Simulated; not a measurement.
**LuSb and its elements: formation energy from the elements from a Python script**

The task is a formation energy from the elements, for LuSb and its elements.

Computed with an electronic-structure code through its Python package. Level of theory: DFT LDA, plane waves, PAW.

**What was measured.**

All the values come from films grown by molecular-beam epitaxy on GaSb(001) [1, 2]. The substrate's lattice parameter is about 0.7% larger than that of LuSb [2], so a coherent film would be under slight in-plane tension.

Shubnikov–de Haas (SdH) oscillations at 2 K give Fermi wavevectors for films of two thicknesses. From 40 to 20 monolayers, the hole pocket β at Γ shrinks from 0.1504 to 0.1436 Å⁻¹, while the electron pocket α at X, along its semi-minor axis, barely changes, from 0.112 to 0.1107 Å⁻¹ [1]. The source attributes the change in electronic structure to dimensional confinement [1]. The 40-monolayer values are therefore the ones to set beside a bulk calculation; the thinner film calls for a slab.

Effective masses come from two techniques. Thermal damping of the SdH oscillations gives 0.19 mₑ for α and 0.22 mₑ for β in a 14.2 nm film [2]. These are cyclotron masses, to be compared with a calculated orbital average. Parabolic fits to photoemission bands give masses along single directions: 0.09 and 1.02 mₑ along the minor and major axes of α, 0.26 mₑ for β along [100], and 0.45 and 0.36 mₑ for the hole pocket δ along [100] and [110] [2]. Spin–orbit coupling is essential in calculating the hole masses, since it splits the Sb 5p bands at Γ by several tenths of an eV.

A Bloch–Grüneisen description of the resistivity gives a Debye temperature of 267 K, far below that of single crystals [2]. It comes from a thin film with growth defects and is doubtful as a test of bulk phonons.

Sources

[1] "Controlling magnetoresistance by tuning semimetallicity through dimensional confinement and heteroepitaxy" (2020, arXiv:2002.06167)
[2] "Weak antilocalization in quasi-two-dimensional electronic states of epitaxial LuSb thin films" (2019, arXiv:1902.00048)

Compared below:

From “Electronic structure of RSb (R = Y, Ce, Gd, Dy, Ho, Tm, Lu) studied by angle-resolved photoemission spectroscopy”, 2017, arxiv:1704.06237, for a bulk crystal of LuSb: lattice constant a 6.06 Å.

How close the calculation comes is told below.

### Step 1. The structure

LuSb Fm-3m: The structure is cubic, space group Fm-3m (No. 225). The conventional cell has a = 6.079 Å, b = 6.079 Å, c = 6.079 Å, α = 90.00°, β = 90.00°, γ = 90.00°. Lu (site symmetry m-3m) is surrounded by 6 Sb at 3.04 Å. Sb (site symmetry m-3m) has 6 Lu at 3.04 Å as nearest neighbours.

Lu P6_3/mmc: Symmetry: P6_3/mmc, No. 194, hexagonal system. The conventional cell has a = 3.503 Å, b = 3.503 Å, c = 5.551 Å, α = 90.00°, β = 90.00°, γ = 120.00°. Lu (site symmetry -6m2) has 12 Lu at 3.43 to 3.50 Å as nearest neighbours.

Sb R-3m: The structure is trigonal, space group R-3m (No. 166). The conventional cell has a = 4.308 Å, b = 4.308 Å, c = 11.274 Å, α = 90.00°, β = 90.00°, γ = 120.00°. Around Sb (site symmetry 3m) lie 3 Sb at 2.91 Å.

The script reads lusb_lusb.cif:

```cif
data_LuSb
_cell_length_a 4.298263
_cell_length_b 4.298263
_cell_length_c 4.298263
_cell_angle_alpha 60.00000
_cell_angle_beta 60.00000
_cell_angle_gamma 60.00000
_symmetry_space_group_name_H-M 'P 1'
_symmetry_Int_Tables_number 1
loop_
_symmetry_equiv_pos_as_xyz
'x, y, z'
loop_
_atom_site_label
_atom_site_type_symbol
_atom_site_fract_x
_atom_site_fract_y
_atom_site_fract_z
Lu1 Lu    0.000000    0.000000    0.000000
Sb2 Sb    0.500000    0.500000    0.500000
```

Input file lusb_lu.xyz:

```xyz
2
Lattice="3.5031 0.0 0.0 -1.75155 3.03377359 0.0 0.0 0.0 5.5509" Properties=species:S:1:pos:R:3 pbc="T T T"
Lu   -0.00000000    2.02251573    1.38772500
Lu    1.75155000    1.01125786    4.16317500
```

lusb_sb.cif, read by the script:

```cif
data_Sb
_cell_length_a 4.506662
_cell_length_b 4.506662
_cell_length_c 4.506662
_cell_angle_alpha 57.11017
_cell_angle_beta 57.11017
_cell_angle_gamma 57.11017
_symmetry_space_group_name_H-M 'P 1'
_symmetry_Int_Tables_number 1
loop_
_symmetry_equiv_pos_as_xyz
'x, y, z'
loop_
_atom_site_label
_atom_site_type_symbol
_atom_site_fract_x
_atom_site_fract_y
_atom_site_fract_z
Sb1 Sb    0.233490    0.233490    0.233490
Sb2 Sb    0.766510    0.766510    0.766510
```

### Step 2. The script

File formation_lusb.py:

```python
"""Heat of formation of LuSb at zero temperature, after relaxing cells and atoms."""

from collections import Counter
from dataclasses import dataclass
import warnings

import dft
from ase.io import read
import numpy as np


@dataclass(frozen=True)
class Settings:
    functional: str = "LDA"
    cutoff_ev: int = 420
    k_spacing: float = 0.16
    occupations: str = "gaussian"
    width_ev: float = 0.05


cfg = Settings()


def run_phase(name, crystal):
    calc = (
        crystal.calculation()
        .functional(cfg.functional)
        .basis(cfg.cutoff_ev)
        .kpoints(spacing=cfg.k_spacing)
        .occupations(cfg.occupations, width=cfg.width_ev)
        .stress()
    )
    calc = calc.relax(force_tolerance=0.02, max_steps=40, cell=True)
    return calc.run(threads=1, backend="cpu")


def counts(outcome):
    return Counter(site.symbol for site in outcome.lattice.sites)

def formation_energy(outcome, mu):
    n = counts(outcome)
    return (outcome.report["energy_sigma0_ev"] - sum(k * mu[element] for element, k in n.items())) / sum(n.values())


def volume_per_atom(outcome):
    return abs(np.linalg.det(outcome.lattice.cell_ang)) / len(outcome.lattice.sites)


def main() -> None:
    warnings.simplefilter("ignore", dft.DeckWarning)

    phases = {}
    atoms = read("lusb_lusb.cif")
    lusb = dft.Crystal.from_ase(atoms)
    phases["LuSb"] = lusb
    lu = dft.Crystal.from_extxyz("lusb_lu.xyz")
    phases["Lu"] = lu
    atoms = read("lusb_sb.cif")
    sb = dft.Crystal.from_ase(atoms)
    phases["Sb"] = sb

    done = {name: run_phase(name, crystal) for name, crystal in phases.items()}

    # energy of one atom in its reference phase
    references = {"Lu": "Lu", "Sb": "Sb"}
    mu = {element: done[name].report["energy_sigma0_ev"] / len(done[name].lattice.sites) for element, name in references.items()}

    target = done["LuSb"]
    heat = formation_energy(target, mu)
    for element, value in mu.items():
        print(f"mu({element}) = {value:.4f} eV from {references[element]}, {volume_per_atom(done[references[element]]):.2f} A^3/atom")
    print(f"formation energy of LuSb: {heat:.4f} eV/atom = {96.4853 * heat:.1f} kJ/mol of atoms")


if __name__ == "__main__":
    main()
```

### Step 3. The run

On the command line:

```console
python formation_lusb.py
```

The log of the run:

```text
mu(Lu) = -14492.9961 eV from Lu, 25.94 A^3/atom
mu(Sb) = -6335.8206 eV from Sb, 29.18 A^3/atom
formation energy of LuSb: -1.0505 eV/atom = -101.4 kJ/mol of atoms
```

Wall time 2.7 min (1 thread of Arm Neoverse V1, shared host); peak memory 0.58 GiB.

### Step 4. What each run gave

One row for each of the 3 runs:

| run | system | space group at the end | energy (eV/atom) | from the elements (meV/atom) | final volume (Å³/atom) | pressure (GPa) | SCF cycles in all | CPU time (s) |
| --- | --- | --- | --- | --- | --- | --- | --- | --- |
| 1 | LuSb (2 atoms) | Fm-3m | -10415.4588 | -1050.5 | 26.05 | 0.00 | 43 | 36 |
| 2 | Lu (2 atoms) | P6_3/mmc | -14492.9961 | 0.0 | 25.94 | -0.02 | 32 | 55 |
| 3 | Sb (2 atoms) | R-3m | -6335.8206 | 0.0 | 29.18 | 0.00 | 41 | 69 |

Energies are extrapolated to zero smearing width, as in the script. Totals carry meaning only in balanced differences at one level of theory.

### Step 5. Path of the relaxation of run 1

Step by step:

```
step  E - E(step 1) (eV/cell)  largest force component (eV/Å)  pressure (GPa)  volume (Å³)
   1                   0.0000                          0.0000           -4.69        56.15
   2                  -0.0202                          0.0000            4.96        49.06
   3                  -0.0634                          0.0000           -0.50        52.47
   4                  -0.0641                          0.0000           -0.05        52.13
   5                  -0.0632                          0.0000           -0.05        52.13
   6                  -0.0632                          0.0000            0.00        52.10
   7                  -0.0632                          0.0000            0.00        52.10
```

Step 1 is the start. Steps 5, 7 each repeat the geometry before them on a plane-wave basis chosen anew, so the energy can jump there without any move.

Lengths and angles in the start's conventional setting:

|  | before | after | change |
| --- | --- | --- | --- |
| a (Å) | 6.079 | 5.929 | -2.5 % |
| b (Å) | 6.079 | 5.929 | -2.5 % |
| c (Å) | 6.079 | 5.929 | -2.5 % |
| volume (Å³/atom) | 28.08 | 26.05 | -7.2 % |
| shortest distance (Å) | 3.039 | 2.964 | -2.5 % |
| space group (0.01 Å) | Fm-3m | Fm-3m | same |

The run keeps the 48 symmetry operations of the start, so it could not have lowered the symmetry.

### Step 6. Path of the relaxation of run 3

Relaxation path:

```
step  energy from step 1 (eV/cell)  largest force component (eV/Å)  pressure (GPa)  volume (Å³)
   1                        0.0000                          0.0394           -1.18        60.41
   2                       -0.0079                          0.0688            0.68        58.06
   3                       -0.0106                          0.0257            0.11        58.43
   4                       -0.0105                          0.0515           -0.09        58.31
   5                       -0.0108                          0.0051            0.01        58.43
   6                       -0.0110                          0.0011            0.00        58.37
   7                       -0.0105                          0.0010            0.00        58.37
```

Step 1 is the start. Step 7 repeats the geometry before it on a plane-wave basis chosen anew for that cell, so its energy need not be comparable with the rows above. Step 4 was tried and not accepted.

Lengths and angles in the start's conventional setting:

|  | before | after | change |
| --- | --- | --- | --- |
| a (Å) | 4.308 | 4.294 | -0.3 % |
| b (Å) | 4.308 | 4.294 | -0.3 % |
| c (Å) | 11.274 | 10.968 | -2.7 % |
| volume (Å³/atom) | 30.21 | 29.18 | -3.4 % |
| shortest distance (Å) | 2.908 | 2.907 | 0.0 % |
| space group (0.01 Å) | R-3m | R-3m | same |

The run keeps the 12 symmetry operations of the start, so it could not have lowered the symmetry.

### Step 7. What came out

```
                                quantity            value
                        formation energy  -1.0505 eV/atom
                           runs compared                3
energy of LuSb (run 1) from the elements   -1050 meV/atom
```

**Reading.** The formation energy is negative: it is stable against its elements at zero temperature, which says nothing yet of competing compounds. The formation energy is -1.050 eV an atom (-101.4 kJ per mole of atoms), so LuSb lies below the reference phases. Measured lattice constant a of LuSb: 6.06 Å (quoted in “Electronic structure of RSb (R = Y, Ce, Gd, Dy, Ho, Tm, Lu) studied by angle-resolved photoemission spectroscopy”, 2017, arxiv:1704.06237). This calculation gives 5.929 Å (-2.2 %). That is the cell relaxed with LDA, without thermal expansion or zero-point motion. In run 1, over 4 moves the cell shrank by 7.2 % in volume, and the space group stayed Fm-3m. In run 3, over 4 moves the cell shrank by 3.4 % in volume, and the space group stayed R-3m. Reading the output:
- The compound is the structure given, not necessarily its lowest; energies are at zero temperature, with no correction for gases. A semilocal functional's error on such energies is often 0.05 to 0.1 eV an atom, and 0.1 to 0.3 eV against gases such as O2 or F2.
